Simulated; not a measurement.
# InSe: a line through an energy map, part 2 of 2

How does the energy of InSe (C2/m, No. 12; 8 atoms in the cell) vary with amplitude of mode 5 (47 cm⁻¹), at amplitude of mode 4 (41 cm⁻¹) = −0.546 Å?

DFT PBEsol, scalar-relativistic, plane waves, PAW. The steps go on from the part before.

### 5 Point (−0.546 Å, −0.286 Å)

File input.yaml:

```yaml
crystal:
  lattice:
    - [0.0, -4.1107370887, 0.0]
    - [-5.8757745962, 2.0553685443, 0.0050495376]
    - [3.2103428449, 0.0, -8.5407466019]
  atoms:
    - { symbol: In, position: [0.2634229225, 0.2612000554, 0.4686283253] }
    - { symbol: In, position: [-0.0349844526, 0.1956768844, 1.0024979793] }
    - { symbol: In, position: [0.7365770775, 0.7387999446, 0.0313716747] }
    - { symbol: In, position: [1.0349844526, 0.8043231156, 0.4975020207] }
    - { symbol: Se, position: [0.2317270385, 0.6717155617, 0.1977532374] }
    - { symbol: Se, position: [0.4589082054, 0.7095549261, 0.6648231926] }
    - { symbol: Se, position: [0.7682729615, 0.3282844383, 0.3022467626] }
    - { symbol: Se, position: [0.5410917946, 0.2904450739, 0.8351768074] }
basis:
  ecutwfc: 420
kpoints:
  mp_grid: { grid: [8, 8, 4] }
hamiltonian:
  xc: pbesol
  pseudopotentials: { kind: paw, paw: { folder: soft_1 } }
scf:
  occupations: { method: gaussian, width: 0.05 }
output:
  forces: true
  stress: true
  eigenvalues: true
```

Command:

```bash
dft run input.yaml --threads 4 --pin off --max-ram 8192MiB --backend cpu --events-out ev --progress --plain --runs-dir out
```

Standard output:

```text
[... 38 lines left out ...]
SCF 1 converged in 10 iterations: F = -43801.400620 eV  dr2 = 1.11e-8
SCF converged after 10 iterations
Free energy (F): -43801.400620 eV
Harris-Foulkes:  -43801.400620 eV  (|F-HF|=4.45e-9)
Internal energy: -43801.400620 eV  (E = F + TS)
E sigma→0 (E₀):  -43801.400620 eV
Fermi energy:    8.909359 eV
--- Per-component energies (eV) ---
  E_band       = -1677.832452
  E_kinetic    = 1322.378723
  E_local      = -15653.777995  (includes V_loc(G=0)·N_el)
  E_nonlocal   = -96.076782
  E_hartree    = 7668.079409
  E_xc         = -907.970507
  E_vxc        = -723.509976  (∫ρ·V_xc dr)
  E_paw        = -24895.423047  (= ΣΔE_a)
  E_vpaw       = -1863.003208  (= ΣTr[D̂ρ^β])
  E_aug_tail   = -0.000952  (compensation charges beyond the density's cutoff)
  E_ewald      = -11243.586891
  E_core_change = 4.977421  (= ΣΔE_core)
  E_smearing   = -0.000000  (= −TS)
  E_closure    = -0.000000  (closes the sum)
  Σ components = -43801.400620   (vs F -43801.400620, Δ=0.00e0)
--- Forces (eV/Å), atoms counted from 1 ---
  atom   1  In     0.48338856     0.51586012    -0.28120559
  atom   2  In     0.08186138    -0.45110256     0.75052311
  atom   3  In    -0.48338856    -0.51586012     0.28120559
  atom   4  In    -0.08186138     0.45110256    -0.75052311
  atom   5  Se    -0.97447882    -0.83655251     0.91225842
  atom   6  Se    -0.07571151    -0.03217007     0.04839617
  atom   7  Se     0.97447882     0.83655251    -0.91225842
  atom   8  Se     0.07571151     0.03217007    -0.04839617
  max |Σ_I F_I| component: 5.55e-17 eV/Å
--- Stress (GPa, compression-positive) ---
        4.110080       1.550643      -0.589919
        1.550643       2.295829      -2.301189
       -0.589919      -2.301189       4.951025
  P = ⅓ Tr σ = 3.7856 GPa (37.856 kbar)
--- Band table (eV; the first three rows and the last of 132) ---
  k-point 0: bands = ["-39.1086", "-39.1034", "-39.0937", "-39.0882", "-39.0822", "-39.0788", "-39.0427", "-39.0427", "-39.0401", "-39.0397", "-38.8375", "-38.8366", "-38.8344", "-38.8340", "-38.8074", "-38.8073", "-38.7940", "-38.7940", "-38.7900", "-38.7898", "-6.3818", "-6.2472", "-6.1109", "-6.1066", "-5.9323", "-5.9296", "-5.9005", "-5.8753", "-5.8563", "-5.8379", "-5.8186", "-5.8171", "-5.7897", "-5.7860", "-5.7176", "-5.7126", "-5.7022", "-5.6830", "-5.5822", "-5.5734", "-5.4995", "-4.1852", "-4.1785", "-3.2072", "1.6324", "2.5838", "3.6075", "4.4122", "4.7455", "5.2710", "5.8606", "6.1200", "6.2498", "6.5296", "6.6414", "6.9771", "7.2488", "8.6301", "9.4092", "10.7798", "10.9067", "11.6223", "11.8499", "11.8856", "12.5731", "12.9663", "13.9283"]
  k-point 1: bands = ["-39.1086", "-39.1034", "-39.0937", "-39.0882", "-39.0821", "-39.0788", "-39.0427", "-39.0427", "-39.0401", "-39.0397", "-38.8375", "-38.8366", "-38.8344", "-38.8340", "-38.8074", "-38.8073", "-38.7940", "-38.7940", "-38.7900", "-38.7898", "-6.3857", "-6.2454", "-6.1114", "-6.1041", "-5.9341", "-5.9273", "-5.9021", "-5.8771", "-5.8570", "-5.8403", "-5.8184", "-5.8171", "-5.7901", "-5.7848", "-5.7158", "-5.7127", "-5.6977", "-5.6834", "-5.5785", "-5.5663", "-5.4623", "-4.5481", "-3.7956", "-3.2751", "1.7922", "2.6141", "3.5267", "4.0128", "4.4857", "5.5289", "5.6297", "6.0430", "6.4436", "6.6174", "6.9209", "7.1712", "7.6217", "8.3608", "9.7382", "10.2716", "10.6813", "11.1758", "12.0850", "12.2125", "12.6715", "12.9360", "13.7809"]
  k-point 2: bands = ["-39.1086", "-39.1034", "-39.0937", "-39.0882", "-39.0821", "-39.0788", "-39.0427", "-39.0427", "-39.0401", "-39.0397", "-38.8375", "-38.8366", "-38.8344", "-38.8340", "-38.8074", "-38.8073", "-38.7940", "-38.7940", "-38.7900", "-38.7898", "-6.3894", "-6.2438", "-6.1115", "-6.1022", "-5.9330", "-5.9300", "-5.9023", "-5.8787", "-5.8573", "-5.8415", "-5.8178", "-5.8174", "-5.7901", "-5.7844", "-5.7150", "-5.7128", "-5.6942", "-5.6838", "-5.5812", "-5.5571", "-5.4069", "-4.7249", "-3.5016", "-3.4534", "2.0603", "2.5172", "3.4292", "3.7022", "4.5838", "4.9522", "5.8811", "5.9612", "6.8461", "6.8928", "6.9498", "7.1713", "8.0715", "8.1747", "9.9094", "10.0351", "10.4333", "10.7271", "12.1416", "12.2716", "12.7817", "13.3360", "13.6720"]
  k-point 131: bands = ["-39.1086", "-39.1035", "-39.0937", "-39.0882", "-39.0820", "-39.0787", "-39.0428", "-39.0426", "-39.0401", "-39.0397", "-38.8376", "-38.8366", "-38.8343", "-38.8341", "-38.8076", "-38.8071", "-38.7939", "-38.7939", "-38.7900", "-38.7898", "-6.4229", "-6.2807", "-6.1834", "-6.1789", "-6.0783", "-6.0140", "-5.9297", "-5.9233", "-5.8463", "-5.8356", "-5.8134", "-5.8086", "-5.7822", "-5.7723", "-5.7339", "-5.7303", "-5.6669", "-5.6643", "-5.5153", "-5.5136", "-4.5433", "-3.7135", "-3.6041", "-3.3190", "1.4468", "2.5846", "2.7265", "2.8886", "4.4298", "4.7786", "4.7834", "5.3156", "5.7789", "6.7779", "6.8252", "7.0000", "7.1850", "7.4601", "9.7705", "10.1294", "11.1301", "11.2351", "11.5464", "11.9951", "13.3026", "13.4519", "13.8827"]
```

It took 26 s on 4 threads of Arm Neoverse V2, shared host; peak memory 1.5 GiB.

Energy on the map's scale: 1.11 eV.

### 6 Point (−0.546 Å, −0.191 Å)

File input.yaml:

```yaml
crystal:
  lattice:
    - [0.0, -4.1107370887, 0.0]
    - [-5.8757745962, 2.0553685443, 0.0050495376]
    - [3.2103428449, 0.0, -8.5407466019]
  atoms:
    - { symbol: In, position: [0.2579626583, 0.2502795269, 0.4742732676] }
    - { symbol: In, position: [-0.0295241884, 0.2065974129, 0.996853037] }
    - { symbol: In, position: [0.7420373417, 0.7497204731, 0.0257267324] }
    - { symbol: In, position: [1.0295241884, 0.7934025871, 0.503146963] }
    - { symbol: Se, position: [0.2348803188, 0.6780221224, 0.1922648966] }
    - { symbol: Se, position: [0.4557549251, 0.7032483654, 0.6703115334] }
    - { symbol: Se, position: [0.7651196812, 0.3219778776, 0.3077351034] }
    - { symbol: Se, position: [0.5442450749, 0.2967516346, 0.8296884666] }
basis:
  ecutwfc: 420
kpoints:
  mp_grid: { grid: [8, 8, 4] }
hamiltonian:
  xc: pbesol
  pseudopotentials: { kind: paw, paw: { folder: soft_1 } }
scf:
  occupations: { method: gaussian, width: 0.05 }
output:
  forces: true
  stress: true
  eigenvalues: true
```

Command:

```bash
dft run input.yaml --threads 4 --pin off --max-ram 8192MiB --backend cpu --events-out ev --progress --plain --runs-dir out
```

Standard output, shortened:

```text
Warning: <dir> the record states the generating functional pbe (its physics header spells it `PBE`), which answers neither for hamiltonian.xc's functional nor for the pbesol family's — results may be inconsistent (PPs are generated against a specific XC)
[...]
Warning: RAYON_NUM_THREADS=4 ignored (pool sized by the plan → 4); use --threads N
[...]
Pseudopotentials: kind: paw
Pseudopotential: In, paw, valence charge 13, recommended cutoff 420 eV (normal), <dir>
Pseudopotential: Se, paw, valence charge 16, recommended cutoff 420 eV (normal), <dir>
Functional definition: PBEsol
[...]
Crystal: 8 atoms, lattice volume = 206.225 Å³
Basis set: ecut = 420 eV, 4031 PW (Γ), exchange–correlation on 60×90×128 points (8 copies of the dense FFT grid, shifted against one another)
Bands: 70, of which v1, the nominal top of the filled ones, is band 58 counted from 1 (57 counted from 0)
Symmetry: 2 space group operations
Space group: P-1 (ITA 2), of the structure as read, at distance tolerance 5.9e-5 Å
k-points: 132 of 256
[...]
SCF iter   1: F=—  HF=-43803.498669 eV  |F-HF|=—  |Δ(HF+E_count)|=         —  Δρ=4.04e-2  dr2=5.49e0  ethr=3.10e-3  ⟨swp⟩=6.1  Hψ=35376  notcnv=0  defer=16
[...]
SCF iter   9: F=-43801.680353 eV  HF=-43801.680353 eV  |F-HF|=3.58e-9  |Δ(HF+E_count)|=   8.13e-8  Δρ=1.91e-6  dr2=1.03e-8  ethr=8.62e-11  ⟨swp⟩=9.5  Hψ=35436  notcnv=0
[...]
SCF converged after 9 iterations
Free energy (F): -43801.680353 eV
[...]
E sigma→0 (E₀):  -43801.680353 eV
Fermi energy:    8.896104 eV
[...]
--- Forces (eV/Å), atoms counted from 1 ---
  atom   1  In     0.36341802     0.48579504    -0.19371641
  atom   2  In     0.08506039    -0.42188343     0.44585110
  atom   3  In    -0.36341802    -0.48579504     0.19371641
  atom   4  In    -0.08506039     0.42188343    -0.44585110
  atom   5  Se    -0.63137003    -0.53477397     0.63407156
  atom   6  Se    -0.08736541     0.00322530     0.09752892
  atom   7  Se     0.63137003     0.53477397    -0.63407156
  atom   8  Se     0.08736541    -0.00322530    -0.09752892
[...]
--- Stress (GPa, compression-positive) ---
        3.029916       0.997699      -0.596394
        0.997699       1.834767      -1.491889
       -0.596394      -1.491889       4.075135
  P = ⅓ Tr σ = 2.9799 GPa (29.799 kbar)
--- Band table (eV; the first three rows and the last of 132) ---
[...]
```

It took 25 s on 4 threads of Arm Neoverse V2, shared host; peak memory 1.5 GiB.

On the map this point reads 0.83 eV.

### 7 A run with other settings

Edit input.yaml of step 6 so:

```diff
@@ -6,3 +6,3 @@
   atoms:
-    - { symbol: In, position: [0.2579626583, 0.2502795269, 0.4742732676] }
+    - { symbol: INx, position: [0.2579626583, 0.2502795269, 0.4742732676] }
     - { symbol: In, position: [-0.0295241884, 0.2065974129, 0.996853037] }
@@ -23,5 +23,6 @@
   occupations: { method: gaussian, width: 0.05 }
+  max_iter: 75
 output:
   forces: true
+  eigenvalues: true
   stress: true
-  eigenvalues: true
```

Command:

```bash
dft run input.yaml --threads 4 --pin off --max-ram 8192MiB --backend cpu --events-out ev --progress --plain --runs-dir out
```

Standard output:

```text
Error: YAML parse error: error: line 7 column 17: `INx` is not an element symbol (H … Og, case-exact)
 --> <input>:7:17
  |
5 |     - [3.2103428449, 0.0, -8.5407466019]
6 |   atoms:
7 |     - { symbol: INx, position: [0.2579626583, 0.2502795269, 0.4742732676] }
  |                 ^ `INx` is not an element symbol (H … Og, case-exact)
8 |     - { symbol: In, position: [-0.0295241884, 0.2065974129, 0.996853037] }
9 |     - { symbol: In, position: [0.7420373417, 0.7497204731, 0.0257267324] }
  |
```

It took 0.03 s on 4 threads of Arm Neoverse V2, shared host; peak memory 0.019 GiB.

### 8 Diagnosis

Nothing was computed: the input was turned down at the start. The line that matters: «line 7 column 17: `INx` is not an element symbol (H … Og, case-exact)»

One of the atoms is labelled with something that isn't a chemical symbol in the accepted spelling.

Fix: mend the symbol.

### 9 Grid point (−0.546 Å, −0.095 Å)

File input.yaml:

```yaml
crystal:
  lattice:
    - [0.0, -4.1107370887, 0.0]
    - [-5.8757745962, 2.0553685443, 0.0050495376]
    - [3.2103428449, 0.0, -8.5407466019]
  atoms:
    - { symbol: In, position: [0.252502394, 0.2393589984, 0.47991821] }
    - { symbol: In, position: [-0.0240639241, 0.2175179414, 0.9912080946] }
    - { symbol: In, position: [0.747497606, 0.7606410016, 0.02008179] }
    - { symbol: In, position: [1.0240639241, 0.7824820586, 0.5087919054] }
    - { symbol: Se, position: [0.2380335992, 0.6843286832, 0.1867765558] }
    - { symbol: Se, position: [0.4526016447, 0.6969418046, 0.6757998742] }
    - { symbol: Se, position: [0.7619664008, 0.3156713168, 0.3132234442] }
    - { symbol: Se, position: [0.5473983553, 0.3030581954, 0.8242001258] }
basis:
  ecutwfc: 420
kpoints:
  mp_grid: { grid: [8, 8, 4] }
hamiltonian:
  xc: pbesol
  pseudopotentials: { kind: paw, paw: { folder: soft_1 } }
scf:
  occupations: { method: gaussian, width: 0.05 }
output:
  forces: true
  stress: true
  eigenvalues: true
```

Command:

```bash
dft run input.yaml --threads 4 --pin off --max-ram 8192MiB --backend cpu --events-out ev --progress --plain --runs-dir out
```

Standard output, shortened:

```text
Warning: <dir> the record states the generating functional pbe (its physics header spells it `PBE`), which answers neither for hamiltonian.xc's functional nor for the pbesol family's — results may be inconsistent (PPs are generated against a specific XC)
[...]
Warning: RAYON_NUM_THREADS=4 ignored (pool sized by the plan → 4); use --threads N
[...]
Pseudopotentials: kind: paw
Pseudopotential: In, paw, valence charge 13, recommended cutoff 420 eV (normal), <dir>
Pseudopotential: Se, paw, valence charge 16, recommended cutoff 420 eV (normal), <dir>
Functional definition: PBEsol
[...]
Crystal: 8 atoms, lattice volume = 206.225 Å³
Basis set: ecut = 420 eV, 4031 PW (Γ), exchange–correlation on 60×90×128 points (8 copies of the dense FFT grid, shifted against one another)
Bands: 70, of which v1, the nominal top of the filled ones, is band 58 counted from 1 (57 counted from 0)
Symmetry: 2 space group operations
Space group: P-1 (ITA 2), of the structure as read, at distance tolerance 5.9e-5 Å
k-points: 132 of 256
[...]
SCF iter   1: F=—  HF=-43803.636477 eV  |F-HF|=—  |Δ(HF+E_count)|=         —  Δρ=4.03e-2  dr2=5.38e0  ethr=3.10e-3  ⟨swp⟩=6.1  Hψ=35364  notcnv=0  defer=15
[...]
SCF iter   9: F=-43801.840353 eV  HF=-43801.840353 eV  |F-HF|=3.62e-9  |Δ(HF+E_count)|=   5.60e-8  Δρ=1.77e-6  dr2=8.09e-9  ethr=8.62e-11  ⟨swp⟩=9.4  Hψ=37838  notcnv=0
[...]
SCF converged after 9 iterations
Free energy (F): -43801.840353 eV
[...]
E sigma→0 (E₀):  -43801.840353 eV
Fermi energy:    8.890650 eV
[...]
--- Forces (eV/Å), atoms counted from 1 ---
  atom   1  In     0.26375117     0.45780974    -0.08946026
  atom   2  In     0.12188904    -0.41960325     0.21588747
  atom   3  In    -0.26375117    -0.45780974     0.08946026
  atom   4  In    -0.12188904     0.41960325    -0.21588747
  atom   5  Se    -0.38733154    -0.31651811     0.42475010
  atom   6  Se    -0.13310925     0.06517411     0.16906099
  atom   7  Se     0.38733154     0.31651811    -0.42475010
  atom   8  Se     0.13310925    -0.06517411    -0.16906099
[...]
--- Stress (GPa, compression-positive) ---
        2.371365       0.486473      -0.574338
        0.486473       1.574647      -0.732734
       -0.574338      -0.732735       3.576895
  P = ⅓ Tr σ = 2.5076 GPa (25.076 kbar)
--- Band table (eV; the first three rows and the last of 132) ---
[...]
```

Wall time 25 s (4 threads of Arm Neoverse V2, shared host); peak memory 1.5 GiB.

Energy on the map's scale: 0.67 eV.

### 10 Point (−0.546 Å, 0.000 Å)

File input.yaml:

```yaml
crystal:
  lattice:
    - [0.0, -4.1107370887, 0.0]
    - [-5.8757745962, 2.0553685443, 0.0050495376]
    - [3.2103428449, 0.0, -8.5407466019]
  atoms:
    - { symbol: In, position: [0.2470421298, 0.2284384699, 0.4855631523] }
    - { symbol: In, position: [-0.0186036599, 0.2284384699, 0.9855631523] }
    - { symbol: In, position: [0.7529578702, 0.7715615301, 0.0144368477] }
    - { symbol: In, position: [1.0186036599, 0.7715615301, 0.5144368477] }
    - { symbol: Se, position: [0.2411868796, 0.6906352439, 0.181288215] }
    - { symbol: Se, position: [0.4494483643, 0.6906352439, 0.681288215] }
    - { symbol: Se, position: [0.7588131204, 0.3093647561, 0.318711785] }
    - { symbol: Se, position: [0.5505516357, 0.3093647561, 0.818711785] }
basis:
  ecutwfc: 420
kpoints:
  mp_grid: { grid: [8, 8, 4] }
hamiltonian:
  xc: pbesol
  pseudopotentials: { kind: paw, paw: { folder: soft_1 } }
scf:
  occupations: { method: gaussian, width: 0.05 }
output:
  forces: true
  stress: true
  eigenvalues: true
```

Command:

```bash
dft run input.yaml --threads 4 --pin off --max-ram 8192MiB --backend cpu --events-out ev --progress --plain --runs-dir out
```

Standard output, shortened:

```text
[...]
SCF converged after 9 iterations
Free energy (F): -43801.892307 eV
[...]
E sigma→0 (E₀):  -43801.892307 eV
Fermi energy:    8.889028 eV
[...]
--- Forces (eV/Å), atoms counted from 1 ---
  atom   1  In     0.18295052     0.43412839     0.04273476
  atom   2  In     0.18295052    -0.43412839     0.04273476
  atom   3  In    -0.18295052    -0.43412839    -0.04273476
  atom   4  In    -0.18295052     0.43412839    -0.04273476
  atom   5  Se    -0.22725858    -0.16513510     0.27397084
  atom   6  Se    -0.22725858     0.16513510     0.27397084
  atom   7  Se     0.22725858     0.16513510    -0.27397084
  atom   8  Se     0.22725858    -0.16513510    -0.27397084
[...]
--- Stress (GPa, compression-positive) ---
        2.149707       0.000000      -0.562560
        0.000000       1.490695       0.000000
       -0.562560       0.000000       3.416140
  P = ⅓ Tr σ = 2.3522 GPa (23.522 kbar)
--- Band table (eV; the first three rows and the last of 78) ---
[...]
```

Run time: 15 s. Hardware: 4 threads of Arm Neoverse V2, shared host; peak memory 1.1 GiB.

On the map this point reads 0.62 eV.

### 11 Results

What follows sums up all 2 parts.

```
amplitude of mode 5 (47 cm⁻¹), largest displacement (Å)  step  energy (eV)  slope (eV per Å)  pressure (GPa)  band gap on the k-mesh (eV)  largest force on an atom (eV/Å)
                                                 −0.477     3         2.10              −6.9            6.49                        0.471                             3.14
                                                 −0.382     4         1.53              −5.2            4.95                        0.598                             2.27
                                                 −0.286     5         1.11              −3.6            3.79                        0.546                             1.57
                                                 −0.191     6         0.83              −2.3            2.98                        0.483                             1.04
                                                 −0.095     9         0.67              −1.1            2.51                        0.441                             0.66
                                                  0.000    10         0.62               0.0            2.35                        0.427                             0.47
                                                  0.095     –         0.67               1.1            2.51                        0.441                             0.66
                                                  0.191     –         0.83               2.3            2.98                        0.483                             1.04
                                                  0.286     –         1.11               3.6            3.79                        0.546                             1.57
                                                  0.382     –         1.53               5.2            4.95                        0.598                             2.27
                                                  0.477     –         2.10               6.9            6.49                        0.471                             3.14
```

Energies count from the relaxed high-symmetry cell. Rows without a step come from runs not printed here or follow by symmetry. Slopes come from the forces (and the stress, where the cell changes), not from differences of energies.

```csv
run,outcome
"step 7, run with an altered structure (against step 6)",refused
```

In words: Along the line the energy is lowest at 0.000 Å, 0.62 eV from the zero. Energies and slopes round the minimum, fitted together, put the minimum at 0.0000 Å, with a curvature of about 11 eV per Å². The highest point computed, at −0.477 Å, lies 1.48 eV above the lowest. This is one cut through a surface in two coordinates; the map's lowest point lies off it. With the other coordinates free, the energies away from the reference would be the same or lower.

The gaps are Kohn-Sham values of a semilocal functional, not quasiparticle or optical gaps. Such gaps usually fall short of the measured ones. Spin-orbit coupling is left out, though the cell holds In; it can move the gap.
